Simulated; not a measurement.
# CH₅Al₂N: one molecule under many settings, part 2 of 2

Gaussian basis; the settings change from run to run.

## (7) RPA/x2c-TZVPPall

Set apart from the defaults: atoms shaken by 0.03 Å.

Input file in.yaml:

```yaml
crystal:
  periodic: [false, false, false]
  atoms:
    - {symbol: Al, position_ang: [-0.144973, 1.202370, -1.328485]}
    - {symbol: N, position_ang: [-0.144568, 0.063475, 0.007969]}
    - {symbol: C, position_ang: [0.872817, -0.827813, 0.595408]}
    - {symbol: Al, position_ang: [-0.881686, -0.970952, 1.299477]}
    - {symbol: H, position_ang: [-1.562160, 1.963455, -1.660451]}
    - {symbol: H, position_ang: [1.189984, 1.487584, -2.149487]}
    - {symbol: H, position_ang: [1.293731, -1.563053, -0.100999]}
    - {symbol: H, position_ang: [1.697469, -0.270949, 1.056748]}
    - {symbol: H, position_ang: [-2.146447, -1.216790, 2.185750]}
basis:
  gaussian: {orbitals: x2c-TZVPPall}
hamiltonian: {xc: {name: r2SCAN}}
correlation: {method: rpa}
```

On the command line:

```
$ dft run in.yaml --threads 2 --pin off --events-out ev --progress --plain --max-ram 4352MiB
```

The log of the run (excerpt; [...] marks lines left out):

```text
Functional definition: r2SCAN
  name "r2SCAN"
  cite "Furness, Kaplan, Ning, Perdew & Sun, J. Phys. Chem. Lett. 11, 8208 (2020) doi:10.1021/acs.jpclett.0c02405"
  cite "Furness, Kaplan, Ning, Perdew & Sun, J. Phys. Chem. Lett. 11, 9248 (2020) doi:10.1021/acs.jpclett.0c03077"
  parent r2scan
[...]
1251 factors; integrals over basis functions are off by at most 1.1e-3 eV
[...]
mean field -15824.83915669 eV, -581.5521125471 hartree, gradient 6.8e-7 eV, S^2 0.000000; 1 other end points of the search recorded, 0 dependent functions left out
12 core orbitals not correlated: weight in the atoms' cores, before any rotation towards them, 1.000 or more for the frozen orbitals, at most 0.000 for the correlated occupied ones
reference -15781.64298931 eV, -579.9646826753 hartree; 10, 10 occupied and 194, 194 virtual orbitals, 1251 factors
Total energy: -15805.68704675 eV, -580.8482854884 hartree
Relativity: scalar
```

Run time: 14 s. Hardware: 2 threads of Arm Neoverse V2, shared host; peak memory 0.5 GiB.

## (8) SVWN5/cc-pVDZ

This run has coordinates scaled by 0.92.

Input file in.yaml:

```yaml
crystal:
  periodic: [false, false, false]
  atoms:
    - {symbol: Al, position_ang: [-0.169108, 1.135433, -1.207943]}
    - {symbol: N, position_ang: [-0.193546, 0.051936, 0.005129]}
    - {symbol: C, position_ang: [0.820598, -0.758440, 0.554108]}
    - {symbol: Al, position_ang: [-0.795481, -0.842639, 1.210321]}
    - {symbol: H, position_ang: [-1.422677, 1.813577, -1.526570]}
    - {symbol: H, position_ang: [1.070902, 1.401658, -1.934274]}
    - {symbol: H, position_ang: [1.190844, -1.443211, -0.078667]}
    - {symbol: H, position_ang: [1.564489, -0.248948, 0.993918]}
    - {symbol: H, position_ang: [-1.984601, -1.151963, 1.968248]}
basis:
  gaussian: {orbitals: cc-pVDZ}
hamiltonian: {xc: {name: SVWN5}}
```

The command is unchanged.

The log of the run:

```text
Functional definition: SVWN5
  name "SVWN5"
  cite "Dirac, Proc. Camb. Phil. Soc. 26, 376 (1930) doi:10.1017/S0305004100016108"
  cite "Slater, Phys. Rev. 81, 385 (1951) doi:10.1103/PhysRev.81.385"
  cite "Vosko, Wilk & Nusair, Can. J. Phys. 58, 1200 (1980) doi:10.1139/p80-159"
  exchange = slater_x
  correlation = vwn5_c
1174 factors; their error is unknown
mean field evaluation 1: about -15700.0354 eV, gradient 8.8e1 eV
mean field evaluation 2: about -15537.0250 eV, gradient 2.1e2 eV
mean field evaluation 4: about -15717.6743 eV, gradient 2.1e1 eV
mean field evaluation 8: about -15718.7824 eV, gradient 1.2e-1 eV
mean field evaluation 16: about -15718.7300 eV, gradient 1.4e-4 eV
mean field -15718.73003267 eV, -577.6526741628 hartree, gradient 1.6e-5 eV, S^2 0.000000; 0 other end points of the search recorded, 0 dependent functions left out
reference -15718.73007822 eV, -577.6526758367 hartree; 22, 22 occupied and 67, 67 virtual orbitals, 1174 factors
Total energy: -15718.73007822 eV, -577.6526758367 hartree
```

Run time: 0.75 s. Hardware: 2 threads of Arm Neoverse V2, shared host.

## (9) wB97X/cc-pVTZ

Input file in.yaml:

```yaml
crystal:
  periodic: [false, false, false]
  atoms:
    - {symbol: Al, position_ang: [-0.183813, 1.234166, -1.312982]}
    - {symbol: N, position_ang: [-0.210376, 0.056453, 0.005575]}
    - {symbol: C, position_ang: [0.891954, -0.824392, 0.602291]}
    - {symbol: Al, position_ang: [-0.864654, -0.915912, 1.315566]}
    - {symbol: H, position_ang: [-1.546388, 1.971279, -1.659315]}
    - {symbol: H, position_ang: [1.164024, 1.523541, -2.102472]}
    - {symbol: H, position_ang: [1.294396, -1.568707, -0.085508]}
    - {symbol: H, position_ang: [1.700532, -0.270595, 1.080346]}
    - {symbol: H, position_ang: [-2.157174, -1.252133, 2.139399]}
basis:
  gaussian: {orbitals: cc-pVTZ}
hamiltonian: {xc: {name: wB97X}}
output: {forces: true}
```

Launched as before.

The log of the run (excerpt; [...] marks lines left out):

```text
Functional definition: wB97X
  name "wB97X"
  cite "Chai & Head-Gordon, J. Chem. Phys. 128, 084106 (2008) doi:10.1063/1.2834918"
  cite "Becke, J. Chem. Phys. 107, 8554 (1997) doi:10.1063/1.475007"
[...]
  # The coefficients of nought are those of the uniform gas.
[...]
      + exact_x_lr(omega)
[...]
      + integral(e_c_pw_opposite_spin*poly(b97_u_opposite, 1, cos1, cos2, cos3, cos4))
1185 factors; their error is unknown
297 factors; integrals over basis functions are off by at most 1.5e-5 eV
[...]
mean field -15801.80692423 eV, -580.7056936159 hartree, gradient 1.8e-5 eV, S^2 0.000000; 0 other end points of the search recorded, 0 dependent functions left out
[...]
reference -15801.80687996 eV, -580.7056919891 hartree; 22, 22 occupied and 176, 176 virtual orbitals, 1185 factors
Total energy: -15801.80687996 eV, -580.7056919891 hartree
Atom 0 at    -0.183813     1.234166    -1.312982 Å, force     0.007435     0.030576    -0.036494 eV/Å
Atom 1 at    -0.210376     0.056453     0.005575 Å, force    -0.033783     0.046298    -0.040313 eV/Å
Atom 2 at     0.891954    -0.824392     0.602291 Å, force     0.061459    -0.095652     0.085393 eV/Å
Atom 3 at    -0.864654    -0.915912     1.315566 Å, force    -0.046990    -0.010782     0.028377 eV/Å
Atom 4 at    -1.546388     1.971279    -1.659315 Å, force     0.035681    -0.006727    -0.004945 eV/Å
Atom 5 at     1.164024     1.523541    -2.102472 Å, force    -0.035146     0.002464     0.009330 eV/Å
Atom 6 at     1.294396    -1.568707    -0.085508 Å, force    -0.021668     0.067464     0.037613 eV/Å
Atom 7 at     1.700532    -0.270595     1.080346 Å, force    -0.052825    -0.032291    -0.050804 eV/Å
Atom 8 at    -2.157174    -1.252133     2.139399 Å, force     0.085837    -0.001349    -0.028156 eV/Å
Dipole moment:    -0.145605    -0.263624     0.343986 e Å
```

It took 12 s on 2 threads of Arm Neoverse V2, shared host; peak memory 0.56 GiB.

Largest force 0.142 eV/Å, dipole 2.20 D.

## (10) PBEsol/def2-TZVPP

Set apart from the defaults: charge +1, multiplicity 2, a point charge of 2.00 e beside it, D3(BJ) with three-body dispersion, relativity set to none.

in.yaml, as its differences from that of step 9:

```diff
@@ -13,4 +13,6 @@
 basis:
-  gaussian: {orbitals: cc-pVTZ}
-hamiltonian: {xc: {name: wB97X}}
+  gaussian: {orbitals: def2-TZVPP, point_charges: [{charge: 2.00, position_ang: [5.070, 0.790, 0.045]}]}
+total_charge: 1
+magnetization: {spin_polarized: true, initial_magnetization: 1}
+hamiltonian: {xc: {name: PBEsol}, dispersion: d3bjatm, pseudopotentials: {relativity: none}}
 output: {forces: true}
```

Same command.

The log of the run (excerpt; [...] marks lines left out):

```text
Functional definition: PBEsol
  name "PBEsol"
  cite "Perdew et al., Phys. Rev. Lett. 100, 136406 (2008) doi:10.1103/PhysRevLett.100.136406"
  cite "Perdew, Burke & Ernzerhof, Phys. Rev. Lett. 77, 3865 (1996) doi:10.1103/PhysRevLett.77.3865"
  parent pbesol
[...]
1168 factors; their error is unknown
[...]
mean field -15741.74125747 eV, -578.4983210767 hartree, gradient 3.6e-6 eV, S^2 0.752759; 7 other end points of the search recorded, 0 dependent functions left out
[...]
reference -15741.74130983 eV, -578.4983230007 hartree; 22, 21 occupied and 194, 195 virtual orbitals, 1168 factors
Total energy: -15741.81474667 eV, -578.5010217549 hartree
Atom 0 at    -0.183813     1.234166    -1.312982 Å, force     0.038728     0.829839    -1.166513 eV/Å
Atom 1 at    -0.210376     0.056453     0.005575 Å, force     1.696841    -1.955915     1.869991 eV/Å
Atom 2 at     0.891954    -0.824392     0.602291 Å, force     0.783300     2.324417    -2.939904 eV/Å
Atom 3 at    -0.864654    -0.915912     1.315566 Å, force    -3.109408    -0.380816     1.097279 eV/Å
Atom 4 at    -1.546388     1.971279    -1.659315 Å, force    -0.378326     0.031968     0.060597 eV/Å
Atom 5 at     1.164024     1.523541    -2.102472 Å, force     0.322731    -0.137050     0.274882 eV/Å
Atom 6 at     1.294396    -1.568707    -0.085508 Å, force    -0.273488    -0.931688     0.088678 eV/Å
Atom 7 at     1.700532    -0.270595     1.080346 Å, force     0.215764     0.217491     0.697268 eV/Å
Atom 8 at    -2.157174    -1.252133     2.139399 Å, force     0.172403    -0.144042     0.128459 eV/Å
Dipole moment:    -0.794753    -0.411429     0.435859 e Å
```

Wall time 16 s (2 threads of Arm Neoverse V2, shared host); peak memory 0.56 GiB.

Largest force 3.829 eV/Å, ⟨S²⟩ 0.753.

## (11) The runs in one table

```
                level  charge  multiplicity               geometry  functions  energy (eV)    time
        r2SCAN0/6-31G       0             1   shaken, point charge         54   -15795.044   1.6 s
rPW86-PBE/aug-cc-pVTZ       0             1                relaxed        307   -15823.404    18 s
    HSE06/aug-cc-pVDZ       0             1                relaxed        145   -15791.494   3.2 s
           B97/STO-3G       0             1                relaxed         33   -15607.717   1.7 s
B2GP-PLYP/def2-mTZVPP       0             1                relaxed        112   -15812.982    21 s
     RPA/x2c-TZVPPall       0             1                 shaken        216   -15805.687    14 s
        SVWN5/cc-pVDZ       0             1                 scaled         89   -15718.730  0.75 s
        wB97X/cc-pVTZ       0             1                relaxed        198   -15801.807    12 s
    PBEsol/def2-TZVPP       1             2  relaxed, point charge        216   -15741.815    16 s
```

## (12) Outcome

The summary covers parts 1 to 2.

```
                                         quantity                        value
                                             runs                            9
                                         quickest        SVWN5/cc-pVDZ, 0.75 s
                                          slowest  B2GP-PLYP/def2-mTZVPP, 21 s
spread of total energies, same state and geometry                     215.7 eV
                  dipole, same state and geometry               2.03 to 2.36 D
```

**Reading.** Run time spans a factor of 27, from SVWN5/cc-pVDZ to B2GP-PLYP/def2-mTZVPP. The jobs differ in tasks and options as well as level. Total energies at one charge and spin differ by 216 eV between levels, so only differences within one level mean anything. Some of these runs are scalar-relativistic and others not, which shifts the totals of all-electron atoms past neon by eV; core potentials, where a basis has them, take the core out of the total altogether. At the PBE0-D4/def2-TZVP geometry and in the same state, runs without warnings or point charges leave forces up to 1.62 eV/Å (B97/STO-3G). At that geometry and state the dipole changes by 16 % between the lowest and highest value.
